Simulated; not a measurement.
# C3H15GeNSi2: one molecule under many settings, part 2 of 2

Gaussian basis; the settings change from run to run. Earlier steps stand in the parts before.

### 8 revPBE0/def2-TZVPD

Input file in.yaml:

```yaml
crystal:
  periodic: [false, false, false]
  atoms:
    - {symbol: C, position_ang: [1.303134, -2.508290, -1.494249]}
    - {symbol: Si, position_ang: [1.511141, -0.713163, -1.029524]}
    - {symbol: N, position_ang: [0.049541, -0.000835, -0.435971]}
    - {symbol: Ge, position_ang: [-1.284198, 0.426039, -1.639398]}
    - {symbol: Si, position_ang: [-0.121319, 0.365089, 1.255045]}
    - {symbol: C, position_ang: [-1.931944, 0.432183, 1.716779]}
    - {symbol: C, position_ang: [0.711081, 1.978518, 1.693588]}
    - {symbol: H, position_ang: [0.977501, -3.094956, -0.631813]}
    - {symbol: H, position_ang: [0.557423, -2.624207, -2.285469]}
    - {symbol: H, position_ang: [2.245876, -2.926157, -1.858048]}
    - {symbol: H, position_ang: [2.537008, -0.586776, 0.044599]}
    - {symbol: H, position_ang: [1.993662, 0.037218, -2.224923]}
    - {symbol: H, position_ang: [-0.723211, 0.154750, -3.045178]}
    - {symbol: H, position_ang: [-2.531191, -0.443240, -1.397337]}
    - {symbol: H, position_ang: [-1.666716, 1.911009, -1.495306]}
    - {symbol: H, position_ang: [0.534351, -0.731739, 2.026808]}
    - {symbol: H, position_ang: [-2.030456, 0.614459, 2.790474]}
    - {symbol: H, position_ang: [-2.457924, 1.240265, 1.199992]}
    - {symbol: H, position_ang: [-2.440900, -0.506965, 1.487780]}
    - {symbol: H, position_ang: [0.627066, 2.187299, 2.763819]}
    - {symbol: H, position_ang: [0.257428, 2.811209, 1.148661]}
    - {symbol: H, position_ang: [1.773247, 1.948388, 1.438272]}
basis:
  gaussian: {orbitals: def2-TZVPD}
hamiltonian: {xc: {name: revPBE0}}
output: {forces: true}
```

On the command line:

```bash
> dft run in.yaml --threads 4 --pin off --events-out ev --progress --plain --max-ram 46080MiB --backend cuda --devices 0, --max-vram 37GiB
```

The log of the run (excerpt; [...] marks lines left out):

```text
Functional definition: revPBE0
  name "revPBE0"
  cite "Zhang & Yang, Phys. Rev. Lett. 80, 890 (1998) doi:10.1103/PhysRevLett.80.890"
  cite "Adamo & Barone, J. Chem. Phys. 110, 6158 (1999) doi:10.1063/1.478522"
  cite "Perdew, Burke & Ernzerhof, Phys. Rev. Lett. 77, 3865 (1996) doi:10.1103/PhysRevLett.77.3865"
[...]
2484 factors; their error is unknown
[...]
mean field -77115.19624712 eV, -2833.9311915244 hartree, gradient 4.5e-5 eV, S^2 0.000000; 0 other end points of the search recorded, 0 dependent functions left out
[...]
reference -77115.19631665 eV, -2833.9311940793 hartree; 50, 50 occupied and 373, 373 virtual orbitals, 2484 factors
Total energy: -77115.19631665 eV, -2833.9311940793 hartree
Atom 0 at     1.303134    -2.508290    -1.494249 Å, force     0.005011    -0.105733    -0.034376 eV/Å
[...]
Atom 12 at    -0.723211     0.154750    -3.045178 Å, force    -0.004688     0.001624    -0.045384 eV/Å
Atom 13 at    -2.531191    -0.443240    -1.397337 Å, force    -0.040821    -0.021146    -0.010262 eV/Å
Atom 14 at    -1.666716     1.911009    -1.495306 Å, force    -0.018690     0.041148    -0.011945 eV/Å
Atom 15 at     0.534351    -0.731739     2.026808 Å, force     0.006673    -0.019372     0.028934 eV/Å
Atom 16 at    -2.030456     0.614459     2.790474 Å, force    -0.014303     0.001774     0.027679 eV/Å
Atom 17 at    -2.457924     1.240265     1.199992 Å, force    -0.019765     0.007503     0.008528 eV/Å
Atom 18 at    -2.440900    -0.506965     1.487780 Å, force    -0.019374    -0.013516     0.009440 eV/Å
Atom 19 at     0.627066     2.187299     2.763819 Å, force     0.005496     0.015620     0.026192 eV/Å
Atom 20 at     0.257428     2.811209     1.148661 Å, force     0.000018     0.027663    -0.000447 eV/Å
Atom 21 at     1.773247     1.948388     1.438272 Å, force     0.022839     0.015715     0.006985 eV/Å
Dipole moment:    -0.178527     0.010409    -0.010133 e Å
```

Wall time 2.3 s (1 × H100 (card shared with other runs) with 4 threads of AMD EPYC 7R13, shared host); peak host memory 1.1 GiB.

Largest force 0.149 eV/Å, dipole 0.86 D.

### 9 PBE-QIDH/def2-SVPD

Options: finite nuclei.

in.yaml, as its differences from that of step 8:

```diff
@@ -26,4 +26,4 @@
 basis:
-  gaussian: {orbitals: def2-TZVPD}
-hamiltonian: {xc: {name: revPBE0}}
+  gaussian: {orbitals: def2-SVPD, nuclear_model: gaussian}
+hamiltonian: {xc: {name: PBE-QIDH}}
 output: {forces: true}
```

Same command.

The log of the run (excerpt; [...] marks lines left out):

```text
Functional definition: PBE-QIDH
  name "PBE-QIDH"
  cite "Brémond, Sancho-García, Pérez-Jiménez & Adamo, J. Chem. Phys. 141, 031101 (2014) doi:10.1063/1.4890314"
  cite "Perdew, Burke & Ernzerhof, Phys. Rev. Lett. 77, 3865 (1996) doi:10.1103/PhysRevLett.77.3865"
[...]
2814 factors; integrals over basis functions are off by at most 1.3e-3 eV
[...]
mean field -77059.65572286 eV, -2831.8901149046 hartree, gradient 5.0e-6 eV, S^2 0.000000; 0 other end points of the search recorded, 0 dependent functions left out
23 core orbitals not correlated: weight in the atoms' cores, before any rotation towards them, 1.000 or more for the frozen orbitals, at most 0.000 for the correlated occupied ones
reference -77059.65574376 eV, -2831.8901156726 hartree; 27, 27 occupied and 236, 236 virtual orbitals, 2814 factors
second order -33.86864799 eV of doubles, -0.00000000 eV of singles
[...]
Atom 12 at    -0.723211     0.154750    -3.045178 Å, force    -0.056216     0.025211     0.144851 eV/Å
Atom 13 at    -2.531191    -0.443240    -1.397337 Å, force     0.126380     0.101106    -0.019516 eV/Å
Atom 14 at    -1.666716     1.911009    -1.495306 Å, force     0.031290    -0.155804    -0.008546 eV/Å
Atom 15 at     0.534351    -0.731739     2.026808 Å, force     0.000793     0.007478     0.003055 eV/Å
Atom 16 at    -2.030456     0.614459     2.790474 Å, force    -0.013779     0.020480     0.102675 eV/Å
Atom 17 at    -2.457924     1.240265     1.199992 Å, force    -0.060027     0.080021    -0.053842 eV/Å
Atom 18 at    -2.440900    -0.506965     1.487780 Å, force    -0.061064    -0.101482    -0.023000 eV/Å
Atom 19 at     0.627066     2.187299     2.763819 Å, force    -0.004671     0.025488     0.112354 eV/Å
Atom 20 at     0.257428     2.811209     1.148661 Å, force    -0.041294     0.086773    -0.053591 eV/Å
Atom 21 at     1.773247     1.948388     1.438272 Å, force     0.108875     0.006918    -0.021420 eV/Å
Dipole moment:    -0.174471     0.012070    -0.013329 e Å
```

It took 4.7 s on 1 × H100 (card shared with other runs) with 4 threads of AMD EPYC 7R13, shared host; peak host memory 2.1 GiB.

Largest force 0.491 eV/Å, dipole 0.84 D.

### 10 PBE0/def2-TZVPD

Set apart from the defaults: atoms shaken by 0.08 Å, D3(BJ) with three-body dispersion, high accuracy.

Input file in.yaml:

```yaml
crystal:
  periodic: [false, false, false]
  atoms:
    - {symbol: C, position_ang: [1.251668, -2.454410, -1.595162]}
    - {symbol: Si, position_ang: [1.628138, -0.732240, -1.039318]}
    - {symbol: N, position_ang: [0.167180, -0.022381, -0.480954]}
    - {symbol: Ge, position_ang: [-1.215754, 0.527255, -1.595471]}
    - {symbol: Si, position_ang: [-0.177616, 0.424388, 1.269970]}
    - {symbol: C, position_ang: [-1.873806, 0.435090, 1.707516]}
    - {symbol: C, position_ang: [0.667069, 1.943806, 1.903056]}
    - {symbol: H, position_ang: [0.774073, -3.030567, -0.651401]}
    - {symbol: H, position_ang: [0.679234, -2.699223, -2.301871]}
    - {symbol: H, position_ang: [2.227531, -2.870630, -1.782611]}
    - {symbol: H, position_ang: [2.564512, -0.626953, 0.082908]}
    - {symbol: H, position_ang: [1.894674, 0.271880, -2.369894]}
    - {symbol: H, position_ang: [-0.706706, 0.249530, -3.049884]}
    - {symbol: H, position_ang: [-2.539079, -0.394705, -1.406678]}
    - {symbol: H, position_ang: [-1.814391, 1.985876, -1.432292]}
    - {symbol: H, position_ang: [0.553260, -0.890498, 2.060779]}
    - {symbol: H, position_ang: [-2.064699, 0.600758, 2.719131]}
    - {symbol: H, position_ang: [-2.448120, 1.278561, 1.245237]}
    - {symbol: H, position_ang: [-2.443206, -0.419070, 1.535757]}
    - {symbol: H, position_ang: [0.585387, 2.251117, 2.694918]}
    - {symbol: H, position_ang: [0.261338, 2.645909, 1.189396]}
    - {symbol: H, position_ang: [1.811004, 1.887213, 1.339635]}
basis:
  gaussian: {orbitals: def2-TZVPD}
hamiltonian: {xc: {name: PBE0}, dispersion: d3bjatm}
accuracy: high
output: {forces: true}
```

Launched as before.

The log of the run:

```text
Functional definition: PBE0
  name "PBE0"
  cite "Adamo & Barone, J. Chem. Phys. 110, 6158 (1999) doi:10.1063/1.478522"
  cite "Perdew, Burke & Ernzerhof, Phys. Rev. Lett. 77, 3865 (1996) doi:10.1103/PhysRevLett.77.3865"
  parent pbe
  parameter a = 0.25
  parameter kappa = 0.804
  parameter beta = 0.06672455060314922
  exchange = (1 - a)*pbe_x(kappa = kappa, mu = beta*pi^2/3) + a*exact_x
  correlation = pbe_c(beta = beta)
7155 factors; integrals over basis functions are off by at most 2.3e-8 eV
mean field evaluation 1: about -77078.2536 eV, gradient 1.0e2 eV
mean field evaluation 2: about -77056.5975 eV, gradient 1.3e2 eV
mean field evaluation 4: about -77099.6394 eV, gradient 8.8e0 eV
mean field evaluation 8: about -77100.0028 eV, gradient 7.3e-1 eV
mean field evaluation 16: about -77100.0040 eV, gradient 2.5e-4 eV
mean field -77100.00401919 eV, -2833.3728874455 hartree, gradient 4.5e-8 eV, S^2 0.000000; 0 other end points of the search recorded, 0 dependent functions left out
the calculation of the forces begins
reference -77100.00402478 eV, -2833.3728876511 hartree; 50, 50 occupied and 373, 373 virtual orbitals, 7155 factors
Total energy: -77100.58346490 eV, -2833.3941816827 hartree
Atom 0 at     1.251668    -2.454410    -1.595162 Å, force     3.857031     0.262452     8.114963 eV/Å
Atom 1 at     1.628138    -0.732240    -1.039318 Å, force    -1.414732     1.798383    -2.358128 eV/Å
Atom 2 at     0.167180    -0.022381    -0.480954 Å, force    -1.881905     1.928988     2.505009 eV/Å
Atom 3 at    -1.215754     0.527255    -1.595471 Å, force    -0.857456    -0.840113    -0.679609 eV/Å
Atom 4 at    -0.177616     0.424388     1.269970 Å, force     4.244453    -3.470827    -0.137453 eV/Å
Atom 5 at    -1.873806     0.435090     1.707516 Å, force    -2.452060     1.979121    -1.117248 eV/Å
Atom 6 at     0.667069     1.943806     1.903056 Å, force     4.374654    -5.990868   -18.537558 eV/Å
Atom 7 at     0.774073    -3.030567    -0.651401 Å, force     1.327059     1.262256    -1.790662 eV/Å
Atom 8 at     0.679234    -2.699223    -2.301871 Å, force    -4.712581    -1.196310    -6.094980 eV/Å
Atom 9 at     2.227531    -2.870630    -1.782611 Å, force     0.499150    -0.735558    -0.054044 eV/Å
Atom 10 at     2.564512    -0.626953     0.082908 Å, force     0.511113    -0.163148    -0.021633 eV/Å
Atom 11 at     1.894674     0.271880    -2.369894 Å, force     0.339677    -1.477917     1.660463 eV/Å
Atom 12 at    -0.706706     0.249530    -3.049884 Å, force    -0.141174     0.277235     0.359382 eV/Å
Atom 13 at    -2.539079    -0.394705    -1.406678 Å, force     0.955885     0.505352     0.007745 eV/Å
Atom 14 at    -1.814391     1.985876    -1.432292 Å, force     0.646006    -0.467824     0.096397 eV/Å
Atom 15 at     0.553260    -0.890498     2.060779 Å, force    -0.970465     1.617625    -0.915375 eV/Å
Atom 16 at    -2.064699     0.600758     2.719131 Å, force     0.325485     0.453627     2.122561 eV/Å
Atom 17 at    -2.448120     1.278561     1.245237 Å, force     0.443026    -0.505514    -0.007307 eV/Å
Atom 18 at    -2.443206    -0.419070     1.535757 Å, force    -0.789051    -1.785379    -0.833821 eV/Å
Atom 19 at     0.585387     2.251117     2.694918 Å, force    -0.999541     5.551130    15.478918 eV/Å
Atom 20 at     0.261338     2.645909     1.189396 Å, force    -0.461122     0.888798    -0.166683 eV/Å
Atom 21 at     1.811004     1.887213     1.339635 Å, force    -2.843452     0.108491     2.369063 eV/Å
Dipole moment:    -0.176004     0.105138     0.110437 e Å
```

It took 10 s on 1 × H100 (card shared with other runs) with 4 threads of AMD EPYC 7R13, shared host; peak host memory 1.8 GiB.

Largest force 19.967 eV/Å, dipole 1.12 D.

### 11 The runs in one table

```tsv
level	charge	multiplicity	geometry	functions	energy (eV)	time
r2SCANh/aug-cc-pVDZ	0	3	shaken, point charge	317	-77107.620	10 s
SVWN5/aug-pcseg-2	0	1	relaxed	688	-76933.088	20 s
SVWN5/def2-TZVPP	-1	2	relaxed	466	-76929.909	11 s
PBE/def2-TZVP	1	2	relaxed	336	-77091.901	4 s
PBE0-DH/6-31G	1	2	shaken, point charge	121	-77065.341	17 s
wPBEh/def2-TZVPD	0	1	shaken	423	-77100.587	2.3 s
revPBE0/def2-TZVPD	0	1	relaxed	423	-77115.196	2.3 s
PBE-QIDH/def2-SVPD	0	1	relaxed	286	-77070.945	4.7 s
PBE0/def2-TZVPD	0	1	shaken	423	-77100.583	10 s
```

### 12 Outcome

The summary covers parts 1 to 2.

| quantity | value |
| --- | --- |
| runs | 9 |
| quickest | revPBE0/def2-TZVPD, 2.3 s |
| slowest | SVWN5/aug-pcseg-2, 20 s |
| spread of total energies, same state and geometry | 182.1 eV |
| dipole, same state and geometry | 0.84 to 0.87 D |

In words: Run time spans a factor of 9, from revPBE0/def2-TZVPD to SVWN5/aug-pcseg-2. The jobs differ in tasks and options as well as level. Total energies at one charge and spin differ by 182 eV between levels, so only differences within one level mean anything. At the PBE0-D4/def2-TZVP geometry and in the same state, the sound runs without point charges leave forces up to 0.49 eV/Å (SVWN5/aug-pcseg-2), against 20.0 eV/Å where the atoms were moved. At that geometry and state the dipole changes by 3 % between the lowest and highest value.
